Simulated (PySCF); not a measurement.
# SrLi⁻: changing the method

Starting from one script, swap the method and compare what comes out for SrLi⁻.

Method: each script names its method and basis; program: PySCF 2.14.0.

1 further run of the same task is left out (for a known fault of the program).

## Step 1: The starting structure

SrLi⁻: 2 atoms, charge -1, spin multiplicity 1.

Bond lengths: Sr1–Li2 3.095 Å.

## Step 2: The base run

The input, input.py:

```python
from pyscf import gto, scf, mp

mol = gto.M(
    atom='Sr 0 0 0; Li 0 0 3.095',
    basis='cc-pvdz-dk',
    charge=-1,
    spin=0,
    symmetry=True,
    verbose=4,
)
mf = scf.RHF(mol)
mf = mf.sfx2c1e()
mf.kernel()
mp.MP2(mf, frozen=9).kernel()
mf.dip_moment()
print('orbital energies (hartree):', mf.mo_energy[..., max(0, mol.nelec[1]-3):mol.nelec[0]+3].round(4))
```

Command:

```console
python input.py
```

The program printed:

```text
PySCF version 2.14.0

[INPUT] verbose = 4
[INPUT] num. atoms = 2
[INPUT] num. electrons = 42
[INPUT] charge = -1
[INPUT] spin (= nelec alpha-beta = 2S) = 0
[INPUT] symmetry True subgroup None
[INPUT] Mole.unit = angstrom
[INPUT] Symbol           X                Y                Z      unit          X                Y                Z       unit  Magmom
[INPUT]  1 Sr     0.000000000000   0.000000000000   0.000000000000 AA    0.000000000000   0.000000000000   0.000000000000 Bohr   0.0
[INPUT]  2 Li     0.000000000000   0.000000000000   3.095000000000 AA    0.000000000000   0.000000000000   5.848702355529 Bohr   0.0

nuclear repulsion = 19.4915030839677
point group symmetry = Coov
symmetry origin: [0.         0.         0.42795383]
symmetry axis x: [1. 0. 0.]
symmetry axis y: [0. 1. 0.]
symmetry axis z: [0. 0. 1.]
num. orbitals of irrep A1 = 20
num. orbitals of irrep E1x = 11
num. orbitals of irrep E1y = 11
num. orbitals of irrep E2x = 4
num. orbitals of irrep E2y = 4
number of shells = 11
number of NR pGTOs = 152
number of NR cGTOs = 50
basis = cc-pvdz-dk
ecp = {}

******** <class 'pyscf.x2c.sfx2c1e.sfX2C1eSymAdaptedRHF'> ********
method = sfX2C1eSymAdaptedRHF
initial guess = minao
damping factor = 0
level_shift factor = 0
DIIS = <class 'pyscf.scf.diis.CDIIS'>
diis_start_cycle = 1
diis_space = 8
diis_damp = 0
SCF conv_tol = 1e-09
SCF conv_tol_grad = None
SCF max_cycles = 50
direct_scf = True
direct_scf_tol = 1e-13

******** <class 'pyscf.x2c.sfx2c1e.SpinFreeX2CHelper'> ********
approx = 1e
xuncontract = 1
Freeze 0 electrons in irreps []
    42 free electrons in irreps A1 E1x E1y E2x E2y
Set gradient conv threshold to 3.16228e-05
Initial guess from minao.
init E= -3184.75008862133
HOMO (A1) = -0.050462932766014  LUMO (E1y) = 0.0117841078183279  gap/eV = 1.69383
cycle= 1 E= -3184.67265498513  delta_E= 0.0774  |g|= 0.0646  |ddm|= 1.25
HOMO (A1) = 0.00765430638844156  LUMO (E1y) = 0.136981902796485  gap/eV = 3.51918
cycle= 2 E= -3184.6817568237  delta_E= -0.0091  |g|= 0.0275  |ddm|= 0.951
HOMO (A1) = -0.00249488525414776  LUMO (E1y) = 0.131691276747276  gap/eV = 3.65139
cycle= 3 E= -3184.6829592693  delta_E= -0.0012  |g|= 0.0112  |ddm|= 0.365
HOMO (A1) = -0.0055071114566756  LUMO (E1y) = 0.129672606275675  gap/eV = 3.67843
cycle= 4 E= -3184.68333294471  delta_E= -0.000374  |g|= 0.00415  |ddm|= 0.25
HOMO (A1) = -0.0053229230022046  LUMO (E1y) = 0.129834474989542  gap/eV = 3.67782
cycle= 5 E= -3184.68340253264  delta_E= -6.96e-05  |g|= 0.00122  |ddm|= 0.143
HOMO (A1) = -0.00529048562637791  LUMO (E1y) = 0.130038098637845  gap/eV = 3.68248
cycle= 6 E= -3184.68340977376  delta_E= -7.24e-06  |g|= 0.000304  |ddm|= 0.0717
HOMO (A1) = -0.00533090256059299  LUMO (E1y) = 0.13003437291281  gap/eV = 3.68348
cycle= 7 E= -3184.68341021832  delta_E= -4.45e-07  |g|= 8.05e-05  |ddm|= 0.0221
HOMO (A1) = -0.00533961858422849  LUMO (E1y) = 0.130044078014409  gap/eV = 3.68398
cycle= 8 E= -3184.68341024328  delta_E= -2.5e-08  |g|= 2.78e-05  |ddm|= 0.00362
HOMO (A1) = -0.00534599184784068  LUMO (E1y) = 0.130043602518715  gap/eV = 3.68414
cycle= 9 E= -3184.68341024591  delta_E= -2.63e-09  |g|= 5.65e-06  |ddm|= 0.000553
HOMO (A1) = -0.00534601615040153  LUMO (E1y) = 0.13004433621706  gap/eV = 3.68416
cycle= 10 E= -3184.68341024601  delta_E= -9.91e-11  |g|= 1.16e-06  |ddm|= 0.000349
HOMO (A1) = -0.00534604130288974  LUMO (E1y) = 0.130044331214206  gap/eV = 3.68416
Extra cycle  E= -3184.68341024601  delta_E=    0  |g|= 5.03e-07  |ddm|= 5.14e-05
converged SCF energy = -3184.68341024601

******** <class 'pyscf.mp.mp2.RMP2'> ********
nocc = 12, nmo = 41
frozen orbitals 9
E(RMP2) = -3184.77982507769  E_corr = -0.0964148316834677
E(SCS-RMP2) = -3184.77986743875  E_corr = -0.0964571927449695
E_corr(same-spin) = -0.022200698394452
E_corr(oppo-spin) = -0.0742141332890157
Dipole moment(X, Y, Z, Debye):  0.00000, -0.00000, -4.29939
orbital energies (hartree): [-0.9573 -0.0834 -0.0053  0.13    0.13    0.134 ]
```

Run time: 1.7 s. Hardware: 1 thread, shared host.

Base result: E(SCF) = -3184.683410 Eh, 10 cycles, E(MP2) − E(SCF) = -0.09641 Eh.

The bond length is a typed value, not an optimised one. The dipole of an ion depends on the origin.

## Step 3: Pbe (RKS)

Edit 1 changes functional: none (Hartree–Fock) → pbe; SCF type: RHF → RKS; step after the SCF: mp2 → analyze.

The input, input.py:

```python
from pyscf import gto, dft

mol = gto.M(
    atom='Sr 0 0 0; Li 0 0 3.095',
    basis='cc-pvdz-dk',
    charge=-1,
    spin=0,
    symmetry=True,
    verbose=4,
)
mf = dft.RKS(mol, xc='pbe')
mf = mf.sfx2c1e()
mf.kernel()
mf.analyze()
print('orbital energies (hartree):', mf.mo_energy[..., max(0, mol.nelec[1]-3):mol.nelec[0]+3].round(4))
```

Command:

```console
python input.py
```

The program printed:

```text
[... 30 set-up lines left out, the same as in an earlier log ...]
******** <class 'pyscf.x2c.sfx2c1e.sfX2C1eSymAdaptedRKS'> ********
method = sfX2C1eSymAdaptedRKS
[... 12 set-up lines left out, the same as in an earlier log ...]
XC library pyscf.dft.libxc version 7.0.0
    S. Lehtola, C. Steigemann, M. J.T. Oliveira, and M. A.L. Marques.,  SoftwareX 7, 1–5 (2018)
XC functionals = pbe
    J. P. Perdew, K. Burke, and M. Ernzerhof.,  Phys. Rev. Lett. 77, 3865 (1996)
    J. P. Perdew, K. Burke, and M. Ernzerhof.,  Phys. Rev. Lett. 78, 1396 (1997)
    J. P. Perdew, K. Burke, and M. Ernzerhof.,  Phys. Rev. Lett. 77, 3865 (1996)
    J. P. Perdew, K. Burke, and M. Ernzerhof.,  Phys. Rev. Lett. 78, 1396 (1997)
radial grids:
    Treutler-Ahlrichs [JCP 102, 346 (1995); DOI:10.1063/1.469408] (M4) radial grids
[... 1 set-up line left out, the same as in an earlier log ...]
becke partition: Becke, JCP 88, 2547 (1988); DOI:10.1063/1.454033
pruning grids: <function nwchem_prune>
grids dens level: 3
symmetrized grids: True
atomic radii adjust function: <function treutler_atomic_radii_adjust>
small_rho_cutoff = 0
[... 8 set-up lines left out, the same as in an earlier log ...]
tot grids = 35632
init E= -3186.32413944558
HOMO (A1) = -0.100126491670101  LUMO (E1y) = -0.0874679308501258  gap/eV = 0.34446
cycle= 1 E= -3186.26434691859  delta_E= 0.0598  |g|= 0.137  |ddm|= 2.47
HOMO (A1) = 0.0646701663146458  LUMO (E1y) = 0.0905441944222671  gap/eV = 0.70407
cycle= 2 E= -3186.21515864113  delta_E= 0.0492  |g|= 0.232  |ddm|=  4.6
HOMO (A1) = 0.0441714262444868  LUMO (E1y) = 0.0612534879694363  gap/eV = 0.46483
cycle= 3 E= -3186.29729875594  delta_E= -0.0821  |g|= 0.0247  |ddm|= 3.22
HOMO (A1) = 0.0366547915476146  LUMO (E1y) = 0.0560419983035116  gap/eV = 0.52755
cycle= 4 E= -3186.29522519447  delta_E= 0.00207  |g|= 0.0424  |ddm|= 0.945
HOMO (A1) = 0.0364222829879268  LUMO (E1y) = 0.055545028778174  gap/eV = 0.52036
cycle= 5 E= -3186.29894733254  delta_E= -0.00372  |g|= 0.00368  |ddm|= 0.447
HOMO (A1) = 0.035921043606704  LUMO (E1y) = 0.0553657821534294  gap/eV = 0.52912
cycle= 6 E= -3186.2989798557  delta_E= -3.25e-05  |g|= 0.000705  |ddm|= 0.059
HOMO (A1) = 0.0355428106345613  LUMO (E1y) = 0.0550007675053148  gap/eV = 0.52948
cycle= 7 E= -3186.29898082598  delta_E= -9.7e-07  |g|= 0.000226  |ddm|= 0.0285
HOMO (A1) = 0.0355163690463349  LUMO (E1y) = 0.0549950310539881  gap/eV = 0.53004
cycle= 8 E= -3186.29898087289  delta_E= -4.69e-08  |g|= 4.4e-05  |ddm|= 0.00214
HOMO (A1) = 0.0355260926376277  LUMO (E1y) = 0.0550042012137228  gap/eV = 0.53003
cycle= 9 E= -3186.29898087809  delta_E= -5.2e-09  |g|= 8.13e-06  |ddm|= 0.00214
HOMO (A1) = 0.0355256893422642  LUMO (E1y) = 0.0550036428251157  gap/eV = 0.53002
cycle= 10 E= -3186.29898087822  delta_E= -1.25e-10  |g|= 1.82e-06  |ddm|= 0.000177
HOMO (A1) = 0.0355255215254383  LUMO (E1y) = 0.0550035262003268  gap/eV = 0.53002
Extra cycle  E= -3186.29898087818  delta_E= 4.09e-11  |g|= 4.53e-06  |ddm|= 5.15e-05
converged SCF energy = -3186.29898087818
**** SCF Summaries ****
Total Energy =                       -3186.298980878178554
Nuclear Repulsion Energy =              19.491503083967689
One-electron Energy =                -4451.770044388940732
Two-electron Energy =                 1245.979560426794478
Two-electron Coulomb Energy =         1353.508215463750730
DFT Exchange-Correlation Energy =     -107.528655036956309
HOMO-LUMO gap [eV] =                     0.530023504107756
Wave-function symmetry id = 0
occupancy for each irrep:     A1  E1x  E1y  E2x  E2y
                              11    4    4    1    1
**** MO energy ****
MO #1 (A1 #1), energy= -584.731095391059 occ= 2
MO #2 (A1 #2), energy= -79.063153407496 occ= 2
MO #3 (E1x #1), energy= -70.2496836645906 occ= 2
MO #4 (E1y #1), energy= -70.2496836645906 occ= 2
MO #5 (A1 #3), energy= -70.2492123999025 occ= 2
MO #6 (A1 #4), energy= -12.1044147421626 occ= 2
MO #7 (E1x #2), energy= -9.25988638084033 occ= 2
MO #8 (E1y #2), energy= -9.25988638084033 occ= 2
MO #9 (A1 #5), energy= -9.25819767168841 occ= 2
MO #10 (E2x #1), energy= -4.55554365009838 occ= 2
MO #11 (E2y #1), energy= -4.55554365009838 occ= 2
MO #12 (E1x #3), energy= -4.55438806147596 occ= 2
MO #13 (E1y #3), energy= -4.55438806147596 occ= 2
MO #14 (A1 #6), energy= -4.55393817438078 occ= 2
MO #15 (A1 #7), energy= -1.69508068414549 occ= 2
MO #16 (A1 #8), energy= -1.36606112120583 occ= 2
MO #17 (E1x #4), energy= -0.703980130676844 occ= 2
MO #18 (E1y #4), energy= -0.703980130676844 occ= 2
MO #19 (A1 #9), energy= -0.699791722740173 occ= 2
MO #20 (A1 #10), energy= -0.0168883332212061 occ= 2
MO #21 (A1 #11), energy= 0.0355255215254383 occ= 2
MO #22 (E1x #5), energy= 0.0550035262003268 occ= 0
MO #23 (E1y #5), energy= 0.0550035262003268 occ= 0
MO #24 (A1 #12), energy= 0.0697650421890669 occ= 0
MO #25 (E1x #6), energy= 0.0718640002680682 occ= 0
MO #26 (E1y #6), energy= 0.0718640002680682 occ= 0
MO #27 (A1 #13), energy= 0.076821213866398 occ= 0
MO #28 (E2x #2), energy= 0.080472276675585 occ= 0
MO #29 (E2y #2), energy= 0.080472276675585 occ= 0
MO #30 (E1x #7), energy= 0.112751098082966 occ= 0
MO #31 (E1y #7), energy= 0.112751098082966 occ= 0
MO #32 (A1 #14), energy= 0.13271262165941 occ= 0
MO #33 (A1 #15), energy= 0.142549372145018 occ= 0
MO #34 (E2x #3), energy= 0.160494525106925 occ= 0
MO #35 (E2y #3), energy= 0.160494525106925 occ= 0
MO #36 (A1 #16), energy= 0.16616667160274 occ= 0
MO #37 (E1x #8), energy= 0.169992290179183 occ= 0
MO #38 (E1y #8), energy= 0.169992290179183 occ= 0
MO #39 (E1x #9), energy= 0.193911662111637 occ= 0
MO #40 (E1y #9), energy= 0.193911662111637 occ= 0
MO #41 (A1 #17), energy= 0.238804455388644 occ= 0
MO #42 (E1x #10), energy= 0.268471773292655 occ= 0
MO #43 (E1y #10), energy= 0.268471773292655 occ= 0
MO #44 (A1 #18), energy= 0.283566445303572 occ= 0
MO #45 (E2x #4), energy= 0.371194243712795 occ= 0
MO #46 (E2y #4), energy= 0.371194243712795 occ= 0
MO #47 (A1 #19), energy= 0.375500683554648 occ= 0
MO #48 (E1x #11), energy= 0.421147807734515 occ= 0
MO #49 (E1y #11), energy= 0.421147807734515 occ= 0
MO #50 (A1 #20), energy= 0.545564770616825 occ= 0
 ** Mulliken pop on meta-lowdin orthogonal AOs  **
 ** Mulliken pop  **
pop of  0 Sr 1s           2.00000
pop of  0 Sr 2s           2.00000
pop of  0 Sr 3s           2.00000
pop of  0 Sr 4s           1.99997
pop of  0 Sr 5s           1.95212
pop of  0 Sr 6s           0.04994
pop of  0 Sr 2px          2.00000
pop of  0 Sr 2py          2.00000
pop of  0 Sr 2pz          2.00000
pop of  0 Sr 3px          1.99999
pop of  0 Sr 3py          1.99999
pop of  0 Sr 3pz          1.99999
pop of  0 Sr 4px          1.99988
pop of  0 Sr 4py          1.99988
pop of  0 Sr 4pz          1.99981
pop of  0 Sr 5px          0.00005
pop of  0 Sr 5py          0.00005
pop of  0 Sr 5pz          0.07856
pop of  0 Sr 6px          0.00006
pop of  0 Sr 6py          0.00006
pop of  0 Sr 6pz          0.00473
pop of  0 Sr 3dxy         1.99997
pop of  0 Sr 3dyz         1.99997
pop of  0 Sr 3dz^2        1.99996
pop of  0 Sr 3dxz         1.99997
pop of  0 Sr 3dx2-y2      1.99997
pop of  0 Sr 4dxy         0.00003
pop of  0 Sr 4dyz         0.00003
pop of  0 Sr 4dz^2        0.04222
pop of  0 Sr 4dxz         0.00003
pop of  0 Sr 4dx2-y2      0.00003
pop of  0 Sr 5dxy         0.00000
pop of  0 Sr 5dyz         0.00000
pop of  0 Sr 5dz^2        0.00096
pop of  0 Sr 5dxz         0.00000
pop of  0 Sr 5dx2-y2      0.00000
pop of  1 Li 1s           1.99958
pop of  1 Li 2s           1.78534
pop of  1 Li 3s           0.02709
pop of  1 Li 2px          0.00001
pop of  1 Li 2py          0.00001
pop of  1 Li 2pz          0.01081
pop of  1 Li 3px          0.00000
pop of  1 Li 3py          0.00000
pop of  1 Li 3pz          0.04179
pop of  1 Li 3dxy         0.00000
pop of  1 Li 3dyz         0.00000
pop of  1 Li 3dz^2        0.00715
pop of  1 Li 3dxz         0.00000
pop of  1 Li 3dx2-y2      0.00000
 ** Mulliken atomic charges  **
charge of    0Sr =     -0.12822
charge of    1Li =     -0.87178
Dipole moment(X, Y, Z, Debye):  0.00000, -0.00000, -6.24173
orbital energies (hartree): [-0.6998 -0.0169  0.0355  0.055   0.055   0.0698]
```

Wall time 2.8 s (1 thread, shared host).

Outcome: E(SCF) = -3186.298981 Eh, 10 cycles.

## Step 4: ROHF

Edit 2 changes SCF type: RHF → ROHF.

Changes to input.py since step 2:

```diff
@@ -10,3 +10,3 @@
 )
-mf = scf.RHF(mol)
+mf = scf.ROHF(mol)
 mf = mf.sfx2c1e()
```

Command:

```console
python input.py
```

The program printed:

```text
[... 30 set-up lines left out, the same as in an earlier log ...]
******** <class 'pyscf.x2c.sfx2c1e.sfX2C1eSymAdaptedROHF'> ********
method = sfX2C1eSymAdaptedROHF
[... 12 set-up lines left out, the same as in an earlier log ...]
num. doubly occ = 21  num. singly occ = 0
[... 7 set-up lines left out, the same as in an earlier log ...]
init E= -3184.75008862132
HOMO (A1) = -0.0504629327660135  LUMO (E1y) = 0.0117841078183278
cycle= 1 E= -3184.67265498513  delta_E= 0.0774  |g|= 0.0646  |ddm|= 0.882
HOMO (A1) = 0.00765430638843745  LUMO (E1y) = 0.136981902796478
cycle= 2 E= -3184.6817568237  delta_E= -0.0091  |g|= 0.0275  |ddm|= 0.672
HOMO (A1) = -0.00249488525415698  LUMO (E1y) = 0.131691276747269
cycle= 3 E= -3184.6829592693  delta_E= -0.0012  |g|= 0.0112  |ddm|= 0.258
HOMO (A1) = -0.00550711145666494  LUMO (E1y) = 0.129672606275678
cycle= 4 E= -3184.68333294471  delta_E= -0.000374  |g|= 0.00415  |ddm|= 0.176
HOMO (A1) = -0.00532292300220527  LUMO (E1y) = 0.129834474989546
cycle= 5 E= -3184.68340253264  delta_E= -6.96e-05  |g|= 0.00122  |ddm|= 0.101
HOMO (A1) = -0.00529048562640311  LUMO (E1y) = 0.130038098637819
cycle= 6 E= -3184.68340977376  delta_E= -7.24e-06  |g|= 0.000304  |ddm|= 0.0507
HOMO (A1) = -0.00533090256057833  LUMO (E1y) = 0.130034372912828
cycle= 7 E= -3184.68341021833  delta_E= -4.45e-07  |g|= 8.05e-05  |ddm|= 0.0156
HOMO (A1) = -0.00533961858425491  LUMO (E1y) = 0.130044078014421
cycle= 8 E= -3184.68341024328  delta_E= -2.5e-08  |g|= 2.78e-05  |ddm|= 0.00256
HOMO (A1) = -0.00534599184788442  LUMO (E1y) = 0.130043602518683
cycle= 9 E= -3184.68341024591  delta_E= -2.63e-09  |g|= 5.65e-06  |ddm|= 0.000391
HOMO (A1) = -0.00534601615036978  LUMO (E1y) = 0.130044336217068
cycle= 10 E= -3184.683410246  delta_E= -9.64e-11  |g|= 1.16e-06  |ddm|= 0.000247
HOMO (A1) = -0.00534604130288785  LUMO (E1y) = 0.130044331214197
Extra cycle  E= -3184.68341024601  delta_E= -4.09e-12  |g|= 5.03e-07  |ddm|= 3.63e-05
converged SCF energy = -3184.68341024601

WARN: RMP2 method does not support ROHF method. ROHF object is converted to UHF object and UMP2 method is called.

******** <class 'pyscf.mp.ump2.UMP2'> ********
nocc = (np.int64(12), np.int64(12)), nmo = (41, 41)
frozen orbitals 9
E(UMP2) = -3184.77982507769  E_corr = -0.0964148316828225
E(SCS-UMP2) = -3184.77986743875  E_corr = -0.0964571927442418
E_corr(same-spin) = -0.0222006983943983
E_corr(oppo-spin) = -0.0742141332884242
Dipole moment(X, Y, Z, Debye):  0.00000, -0.00000, -4.29939
orbital energies (hartree): [-0.9573 -0.0834 -0.0053  0.13    0.13    0.134 ]
```

Wall time 1.8 s (1 thread, shared host).

Result: E(SCF) = -3184.683410 Eh (no change), 10 cycles, E(MP2) − E(SCF) = -0.09641 Eh.

## Step 5: Frozen orbitals none

Edit 3 changes frozen orbitals: 9 → none.

Changes to input.py since step 2:

```diff
@@ -13,3 +13,3 @@
 mf.kernel()
-mp.MP2(mf, frozen=9).kernel()
+mp.MP2(mf).kernel()
 mf.dip_moment()
```

Command:

```console
python input.py
```

The program printed:

```text
[... 52 set-up lines left out, the same as in an earlier log ...]
init E= -3184.75008862133
HOMO (A1) = -0.050462932766014  LUMO (E1y) = 0.0117841078183279  gap/eV = 1.69383
cycle= 1 E= -3184.67265498513  delta_E= 0.0774  |g|= 0.0646  |ddm|= 1.25
HOMO (A1) = 0.00765430638844156  LUMO (E1y) = 0.136981902796485  gap/eV = 3.51918
cycle= 2 E= -3184.6817568237  delta_E= -0.0091  |g|= 0.0275  |ddm|= 0.951
HOMO (A1) = -0.00249488525414776  LUMO (E1y) = 0.131691276747276  gap/eV = 3.65139
cycle= 3 E= -3184.6829592693  delta_E= -0.0012  |g|= 0.0112  |ddm|= 0.365
HOMO (A1) = -0.0055071114566756  LUMO (E1y) = 0.129672606275675  gap/eV = 3.67843
cycle= 4 E= -3184.68333294471  delta_E= -0.000374  |g|= 0.00415  |ddm|= 0.25
HOMO (A1) = -0.0053229230022046  LUMO (E1y) = 0.129834474989542  gap/eV = 3.67782
cycle= 5 E= -3184.68340253264  delta_E= -6.96e-05  |g|= 0.00122  |ddm|= 0.143
HOMO (A1) = -0.00529048562637791  LUMO (E1y) = 0.130038098637845  gap/eV = 3.68248
cycle= 6 E= -3184.68340977376  delta_E= -7.24e-06  |g|= 0.000304  |ddm|= 0.0717
HOMO (A1) = -0.00533090256059299  LUMO (E1y) = 0.13003437291281  gap/eV = 3.68348
cycle= 7 E= -3184.68341021832  delta_E= -4.45e-07  |g|= 8.05e-05  |ddm|= 0.0221
HOMO (A1) = -0.00533961858422849  LUMO (E1y) = 0.130044078014409  gap/eV = 3.68398
cycle= 8 E= -3184.68341024328  delta_E= -2.5e-08  |g|= 2.78e-05  |ddm|= 0.00362
HOMO (A1) = -0.00534599184784068  LUMO (E1y) = 0.130043602518715  gap/eV = 3.68414
cycle= 9 E= -3184.68341024591  delta_E= -2.63e-09  |g|= 5.65e-06  |ddm|= 0.000553
HOMO (A1) = -0.00534601615040153  LUMO (E1y) = 0.13004433621706  gap/eV = 3.68416
cycle= 10 E= -3184.68341024601  delta_E= -9.91e-11  |g|= 1.16e-06  |ddm|= 0.000349
HOMO (A1) = -0.00534604130288974  LUMO (E1y) = 0.130044331214206  gap/eV = 3.68416
Extra cycle  E= -3184.68341024601  delta_E=    0  |g|= 5.03e-07  |ddm|= 5.14e-05
converged SCF energy = -3184.68341024601

******** <class 'pyscf.mp.mp2.RMP2'> ********
nocc = 21, nmo = 50
E(RMP2) = -3184.78025536709  E_corr = -0.0968451210782896
E(SCS-RMP2) = -3184.78024985068  E_corr = -0.096839604674143
E_corr(same-spin) = -0.0223552391766975
E_corr(oppo-spin) = -0.0744898819015921
Dipole moment(X, Y, Z, Debye):  0.00000, -0.00000, -4.29939
orbital energies (hartree): [-0.9573 -0.0834 -0.0053  0.13    0.13    0.134 ]
```

Run time: 1.7 s. Hardware: 1 thread, shared host.

This run: E(SCF) = -3184.683410 Eh (no change), 10 cycles, E(MP2) − E(SCF) = -0.09685 Eh.

[end of part 1 of 3]
